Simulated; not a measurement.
# Se: a line through a two-coordinate scan, part 2 of 2

One line of a two-coordinate grid on Se (P3_121, No. 152; 3 atoms in the cell): shift of Se1 along [1 0 0] is varied, at c/a of the conventional cell at fixed volume = 1.058.

DFT PBEsol+D3(BJ), scalar-relativistic, plane waves, PAW. Earlier steps stand in the parts before.

## 7. Grid point (0.083 Å, 1.058)

input.yaml

```yaml
crystal:
  lattice:
    - [4.1855656779, 0.0, 0.0]
    - [-2.092782839, 3.6248062063, 0.0]
    - [0.0, 0.0, 4.4291656004]
  atoms:
    - { symbol: Se, position: [0.2825160233, 0.0, 0.3333333333] }
    - { symbol: Se, position: [0.0, 0.2825160233, 0.6666666667] }
    - { symbol: Se, position: [0.7174839767, 0.7174839767, 0.0] }
basis:
  ecutwfc: 420
kpoints:
  mp_grid: { grid: [12, 12, 8] }
hamiltonian:
  xc: pbesol
  dispersion: d3bj
scf:
  occupations: { method: gaussian, width: 0.03 }
output:
  forces: true
  stress: true
  eigenvalues: true
  write_density: true
  write_potential: true
  elf: true
  volumetric_format: npy
```

Launch:

```sh
> dft run input.yaml --threads 1 --pin off --max-ram 2048MiB --backend cpu --events-out ev --progress --plain --runs-dir out
```

Standard output:

```text
Warning: RAYON_NUM_THREADS=1 ignored (pool sized by the plan → 1); use --threads N
Engine: dft, x86_64-unknown-linux-gnu
Pseudopotentials: kind: paw
Pseudopotential: Se, paw, valence charge 16, recommended cutoff 420 eV (normal), Se.paw
Functional definition: PBEsol
  exchange = pbesol_x
  correlation = pbesol_c
Crystal: 3 atoms, lattice volume = 67.199 Å³
Basis set: ecut = 420 eV, 1281 PW (Γ), exchange–correlation on 60×60×60 points (8 copies of the dense FFT grid, shifted against one another)
Bands: 29, of which v1, the nominal top of the filled ones, is band 24 counted from 1 (23 counted from 0)
Symmetry: 6 space group operations
Space group: P3121 (ITA 152), of the structure as read, at distance tolerance 4.1e-5 Å
k-points: 131 of 1152 (time reversal used)
Non-local potential: Se, projectors of the file, l = 0: 2, l = 1: 2, l = 2: 3, l = 3: 1
PAW form: soft (Blöchl's): semilocal exchange-correlation on the pseudo side does not see the compensation charge
PAW frozen core: Se, regenerated for the run's functional, and the local potential with it (the file was generated under x = pbe(κ = 0.804, μ = 0.2195149727645171), c = pbe(β = 0.06672455060314922))
PAW one-centre angular grid: Se, 590 points (default); XC on 64 Gauss nodes
Initial density: superposition of atomic densities (neutral atoms: chi_scale 0, normalization atom), corrected by the library's trained network
Initial wavefunctions: pseudopotential atomic-orbital guess
Functional: x = pbesol(κ = 0.804, μ = 0.12345679012345678), c = pbesol(β = 0.046)
SCF iter   1: F=—  HF=-16273.352029 eV  |F-HF|=—  |Δ(HF+E_count)|=         —  Δρ=2.12e-3  dr2=2.12e-3  ethr=1.77e-3  ⟨swp⟩=6.1  Hψ=15843  notcnv=0
preconditioner: auto → LDOS  [metal: Δε(μ)=0.020 eV  Ē_g=10.362 eV  σ=0.030 eV  W_gap=0.35  n_scr=20 (ndim 8)  ℏωp=19.2 eV  f_vac=0.022  D(μ)=0.79/eV (n_scr^D=2)  β→1.0]
SCF iter   2: F=—  HF=-16273.351727 eV  |F-HF|=—  |Δ(HF+E_count)|=   3.02e-4  Δρ=6.61e-4  dr2=3.80e-4  ethr=4.41e-6  ⟨swp⟩=2.0  Hψ=8526  notcnv=0  defer=120
SCF iter   3: F=—  HF=-16273.351470 eV  |F-HF|=—  |Δ(HF+E_count)|=   2.57e-4  Δρ=2.09e-4  dr2=4.28e-5  ethr=7.92e-7  ⟨swp⟩=2.0  Hψ=7220  notcnv=0  defer=120
SCF iter   4: F=—  HF=-16273.351434 eV  |F-HF|=—  |Δ(HF+E_count)|=   3.56e-5  Δρ=3.39e-5  dr2=4.91e-7  ethr=8.92e-8  ⟨swp⟩=2.0  Hψ=6832  notcnv=0  defer=120
iter 5 did not close the SCF: its close was put off for the readings that it lacked (scf_convergence_deferred on its scf_iter line)
SCF iter   5: F=-16273.351435 eV  HF=-16273.351435 eV  |F-HF|=8.22e-8  |Δ(HF+E_count)|=   1.61e-7  Δρ=8.58e-6  dr2=6.06e-8  ethr=1.02e-9  ⟨swp⟩=2.0  Hψ=6835  notcnv=0  defer=120
SCF iter   6: F=-16273.351435 eV  HF=-16273.351435 eV  |F-HF|=1.17e-9  |Δ(HF+E_count)|=   3.30e-8  Δρ=1.49e-6  dr2=8.50e-10  ethr=1.26e-10  ⟨swp⟩=8.2  Hψ=26583  notcnv=0
SCF 1 converged in 6 iterations: F = -16273.351435 eV  dr2 = 8.50e-10
SCF converged after 6 iterations
Free energy (F): -16273.351435 eV
Harris-Foulkes:  -16273.351435 eV  (|F-HF|=1.17e-9)
Internal energy: -16273.351079 eV  (E = F + TS)
E sigma→0 (E₀):  -16273.351257 eV
Entropy (-TS):   -0.000355 eV (-0.118 meV/atom)
Fermi energy:    9.878697 eV
--- Per-component energies (eV) ---
  E_band       = -1107.331920
  E_kinetic    = 351.790852
  E_local      = -6798.391736  (includes V_loc(G=0)·N_el)
  E_nonlocal   = -1773.276549
  E_hartree    = 3378.485249
  E_xc         = -308.879846
  E_vxc        = -292.744847  (∫ρ·V_xc dr)
  E_paw        = -5605.895446  (= ΣΔE_a)
  E_vpaw       = 648.322896  (= ΣTr[D̂ρ^β])
  E_aug_tail   = -0.001751  (compensation charges beyond the density's cutoff)
  E_ewald      = -5519.200421
  E_disp       = -1.006782  (pairwise vdW)
  E_core_change = 3.025351  (= ΣΔE_core)
  E_smearing   = -0.000355  (= −TS)
  E_closure    = 0.000000  (closes the sum)
  Σ components = -16273.351435   (vs F -16273.351435, Δ=0.00e0)
--- Forces (eV/Å), atoms counted from 1 ---
  atom   1  Se    -0.17888935    -0.00000000     0.00000000
  atom   2  Se     0.08944467    -0.15492272    -0.00000000
  atom   3  Se     0.08944467     0.15492272     0.00000000
  max |Σ_I F_I| component: 3.08e-33 eV/Å
--- Stress (GPa, compression-positive) ---
       -2.912628      -0.000000      -0.000000
       -0.000000      -2.912628       0.000000
       -0.000000       0.000000       1.101126
  P = ⅓ Tr σ = -1.5747 GPa (-15.747 kbar)
--- Band table (eV; the first three rows and the last of 131) ---
  k-point 0: bands = ["-38.8472", "-38.8472", "-38.8296", "-38.8291", "-38.8291", "-38.7985", "-38.6956", "-38.6943", "-38.6943", "-38.6886", "-38.6886", "-38.6864", "-38.6504", "-38.6416", "-38.6416", "-6.6074", "-1.9270", "-1.9270", "5.1568", "6.0242", "6.0242", "7.1761", "7.1761", "7.9251", "10.8794", "11.5159", "11.5159", "16.4044", "16.4044"]
  k-point 1: bands = ["-38.8528", "-38.8404", "-38.8296", "-38.8292", "-38.8289", "-38.7998", "-38.6956", "-38.6945", "-38.6941", "-38.6888", "-38.6883", "-38.6865", "-38.6500", "-38.6420", "-38.6415", "-6.5170", "-2.7917", "-1.1402", "5.2213", "6.0180", "6.0703", "7.0098", "7.4941", "7.9518", "10.5643", "11.1114", "11.2849", "16.0964", "16.8190"]
  k-point 2: bands = ["-38.8570", "-38.8328", "-38.8296", "-38.8294", "-38.8287", "-38.8036", "-38.6955", "-38.6947", "-38.6940", "-38.6890", "-38.6879", "-38.6866", "-38.6489", "-38.6428", "-38.6416", "-6.2485", "-3.6660", "-0.5013", "5.3991", "6.0286", "6.1336", "7.0554", "7.8678", "8.0126", "9.8814", "10.3627", "10.7010", "15.8575", "16.0087"]
  k-point 130: bands = ["-38.8607", "-38.8294", "-38.8294", "-38.8284", "-38.8154", "-38.8154", "-38.6963", "-38.6943", "-38.6943", "-38.6879", "-38.6879", "-38.6873", "-38.6508", "-38.6508", "-38.6334", "-4.1902", "-4.1902", "-2.4686", "3.4351", "3.4351", "3.5128", "9.5512", "9.7705", "9.7705", "11.1323", "11.3038", "11.3038", "17.5559", "18.8422"]
```

Wall time 11 s (1 thread of Intel Xeon 6975P-C (Granite Rapids), shared host); peak memory 0.48 GiB.

Density in a lattice plane of the grid's cell (edges 4.19 and 4.43 Å, at 0.283 of the third edge), which holds Se.

Ten even steps from '0' (0.03 e/Å³) to '9' (41.97 e/Å³):
```
0000000000000000000000
0000000000000000000000
0000000000000000000000
0000000000000000000000
3210000000000000000012
8620000000000000000026
9730000000000000000027
5310000000000000000013
1100000000000000000001
0000000000000000000000
0000000000000000000000
0000000000000000000000
0000000000000000000000
0000000000000000000000
0000000000000000000000
0000000000000000000000
0000000000000000000000
0000000000000000000000
0000000000000000000000
0000000000000000000000
```
Columns run along the first of these edges and rows up along the second, over one cell in 22 and 20 even steps from the bottom left corner. Atoms in the plane (fractional): Se at (0.00, 0.67).

ELF in the same plane.

Ten even steps from ' ' (0.02) to '@' (0.85):
```
******==--..        ..........    ..::--==++
%%%%%%##**==::..      ............::==**####
@@@@@@@@%%**==::..          ....--==**##%%%%
%%%%@@@@@@%%**--..          ..::==**%%%%%%%%
==**##@@@@%%##==::          ::==**%%%%%%##++
..--++%%@@%%##++::..      ..::++##@@@@%%++::
..::==##%%%%##==::..      ..::++%%@@@@%%**::
--==**##%%##**==--::........::++%%@@@@@@##++
######%%%%##++==------::::..::==##@@@@@@@@%%
%%%%%%####**++++++++++==--::::--++%%@@@@@@@@
%%%%##****++++++********++==::::--++##%%@@@@
##**++++==++++**####%%####++--::::--++**####
==--------++**##%%%%%%%%%%**==::....::--====
......::--++**##%%@@@@@@%%##++::..      ....
      ..--==**##%%@@@@%%%%**==::..          
      ..::--++**##%%%%##**++--::            
        ..::--==++****++==--::..            
          ....::--------::::..              
..            ......::::......              
----::....        ............        ..::::
```
Columns run along the first of these edges and rows up along the second, over one cell in 22 and 20 even steps from the bottom left corner. Atoms in the plane (fractional): Se at (0.00, 0.67).

Both are smooth fields of the valence electrons: close to the nuclei they are not physical.

The highest ELF values outside the cores: 0.87 in the shell around Se, 0.9 Å from Se.

Energy on the map's scale: 81 meV/atom.

## 8. A run with other settings

Changes to input.yaml since step 7:

```diff
@@ -17,10 +17,6 @@
 scf:
-  occupations: { method: gaussian, width: 0.03 }
+  max_iter: 50
 output:
   forces: true
+  eigenvalues: true
   stress: true
-  eigenvalues: true
-  write_density: true
-  write_potential: true
-  elf: true
-  volumetric_format: npy
```

Launch:

```sh
> dft run input.yaml --threads 1 --pin off --max-ram 2048MiB --backend cpu --events-out ev --progress --plain --runs-dir out
```

Standard output:

```text
Error: YAML parse error: `scf.occupations.method` is required: fixed only where the cell keeps a band gap throughout the run, explicit beside scf.occupations.values (under evaluate: without them), else a smearing such as fermi_dirac (scf.occupations.width is optional; its entry in the input reference gives the default)
```

Run time: 0.02 s. Hardware: 1 thread of Intel Xeon 6975P-C (Granite Rapids), shared host; peak memory 0.027 GiB.

## 9. Reading the log

The program refused the input before any cycle. The line that matters: «`scf.occupations.method` is required: fixed only where the cell keeps a band gap throughout the run, explicit beside scf.occupations.values (under evaluate: without them) ...»

Look at the input: scf.occupations.method is missing; scf.occupations.width is missing. A block that this kind of run needs isn't there.

What to do: set scf.occupations.method to gaussian and scf.occupations.width to 0.03.

## 10. Point (0.167 Å, 1.058)

input.yaml

```yaml
crystal:
  lattice:
    - [4.1855656779, 0.0, 0.0]
    - [-2.092782839, 3.6248062063, 0.0]
    - [0.0, 0.0, 4.4291656004]
  atoms:
    - { symbol: Se, position: [0.30398047, 0.0, 0.3333333333] }
    - { symbol: Se, position: [0.0, 0.30398047, 0.6666666667] }
    - { symbol: Se, position: [0.69601953, 0.69601953, 0.0] }
basis:
  ecutwfc: 420
kpoints:
  mp_grid: { grid: [12, 12, 8] }
hamiltonian:
  xc: pbesol
  dispersion: d3bj
scf:
  occupations: { method: gaussian, width: 0.03 }
output:
  forces: true
  stress: true
  eigenvalues: true
```

Launch:

```sh
> dft run input.yaml --threads 1 --pin off --max-ram 2048MiB --backend cpu --events-out ev --progress --plain --runs-dir out
```

Standard output, cut to the lines that bear on the results:

```text
[...]
SCF converged after 6 iterations
Free energy (F): -16273.295000 eV
[...]
E sigma→0 (E₀):  -16273.294759 eV
Entropy (-TS):   -0.000483 eV (-0.161 meV/atom)
Fermi energy:    9.813355 eV
[...]
--- Forces (eV/Å), atoms counted from 1 ---
  atom   1  Se    -0.20582837    -0.00000000     0.00000000
  atom   2  Se     0.10291418    -0.17825260    -0.00000000
  atom   3  Se     0.10291418     0.17825260     0.00000000
[...]
--- Stress (GPa, compression-positive) ---
       -5.578771      -0.000000      -0.000000
       -0.000000      -5.578771       0.000000
       -0.000000       0.000000      -2.453972
  P = ⅓ Tr σ = -4.5372 GPa (-45.372 kbar)
--- Band table (eV; the first three rows and the last of 131) ---
[...]
```

Wall time 9.1 s (1 thread of Intel Xeon 6975P-C (Granite Rapids), shared host); peak memory 0.49 GiB.

That is 100 meV/atom from the zero.

## 11. Point (0.250 Å, 1.058)

Changes to input.yaml since step 10:

```diff
@@ -6,5 +6,5 @@
   atoms:
-    - { symbol: Se, position: [0.30398047, 0.0, 0.3333333333] }
-    - { symbol: Se, position: [0.0, 0.30398047, 0.6666666667] }
-    - { symbol: Se, position: [0.69601953, 0.69601953, 0.0] }
+    - { symbol: Se, position: [0.3254191799, 0.0, 0.3333333333] }
+    - { symbol: Se, position: [0.0, 0.3254191799, 0.6666666667] }
+    - { symbol: Se, position: [0.6745808201, 0.6745808201, 0.0] }
 basis:
```

Launch:

```sh
> dft run input.yaml --threads 1 --pin off --max-ram 2048MiB --backend cpu --events-out ev --progress --plain --runs-dir out
```

Standard output, cut to the lines that bear on the results:

```text
[...]
SCF converged after 6 iterations
Free energy (F): -16273.257834 eV
[...]
E sigma→0 (E₀):  -16273.257434 eV
Entropy (-TS):   -0.000801 eV (-0.267 meV/atom)
Fermi energy:    9.748610 eV
[...]
--- Forces (eV/Å), atoms counted from 1 ---
  atom   1  Se    -0.04997624    -0.00000000     0.00000000
  atom   2  Se     0.02498812    -0.04328069    -0.00000000
  atom   3  Se     0.02498812     0.04328069     0.00000000
[...]
--- Stress (GPa, compression-positive) ---
       -6.751648      -0.000000      -0.000000
       -0.000000      -6.751648       0.000000
       -0.000000       0.000000      -4.165533
  P = ⅓ Tr σ = -5.8896 GPa (-58.896 kbar)
--- Band table (eV; the first three rows and the last of 131) ---
[...]
```

It took 9.2 s on 1 thread of Intel Xeon 6975P-C (Granite Rapids), shared host; peak memory 0.47 GiB.

Energy on the map's scale: 113 meV/atom.

## 12. What came out

The summary covers parts 1 to 2.

```
shift of Se1 along [1 0 0], its symmetry partners moved as symmetry demands (measured in the relaxed cell) (Å)  step  energy (meV/atom)  slope (meV/atom per Å)  pressure (GPa)  band gap on the k-mesh (eV)  largest force on an atom (eV/Å)
                                                                                                        −0.250     3                993                   −9085            36.3                         1.27                              8.4
                                                                                                        −0.167     4                431                   −4687            21.5                         0.75                              4.4
                                                                                                        −0.083     5                168                   −1845            10.8                         0.05                              1.7
                                                                                                         0.000     6                 84                    −343             3.4                         0.00                              0.3
                                                                                                         0.083     7                 81                     193            −1.6                         0.00                              0.2
                                                                                                         0.167    10                100                     222            −4.5                         0.00                              0.2
                                                                                                         0.250    11                113                      54            −5.9                         0.00                              0.1
```

Energies count from the relaxed crystal. Slopes come from the forces (and the stress, where the cell changes), not from differences of energies.

```
                                                              run  outcome
step 8, run with method left out, width left out (against step 7)  refused
```

**Reading.** The lowest point of the line is at 0.083 Å, 81 meV/atom from the zero. The highest point computed, at −0.250 Å, lies 911 meV/atom above the lowest. The gap on the mesh reads zero on part of the line; semilocal functionals close small gaps early. This is one cut through a surface in two coordinates; the map's lowest point lies off it. With the other coordinates free, the energies away from the reference would be the same or lower. The gap on the mesh closes on part of the grid. Spin polarisation is off in the runs that give these values; a magnetic solution could lie lower.
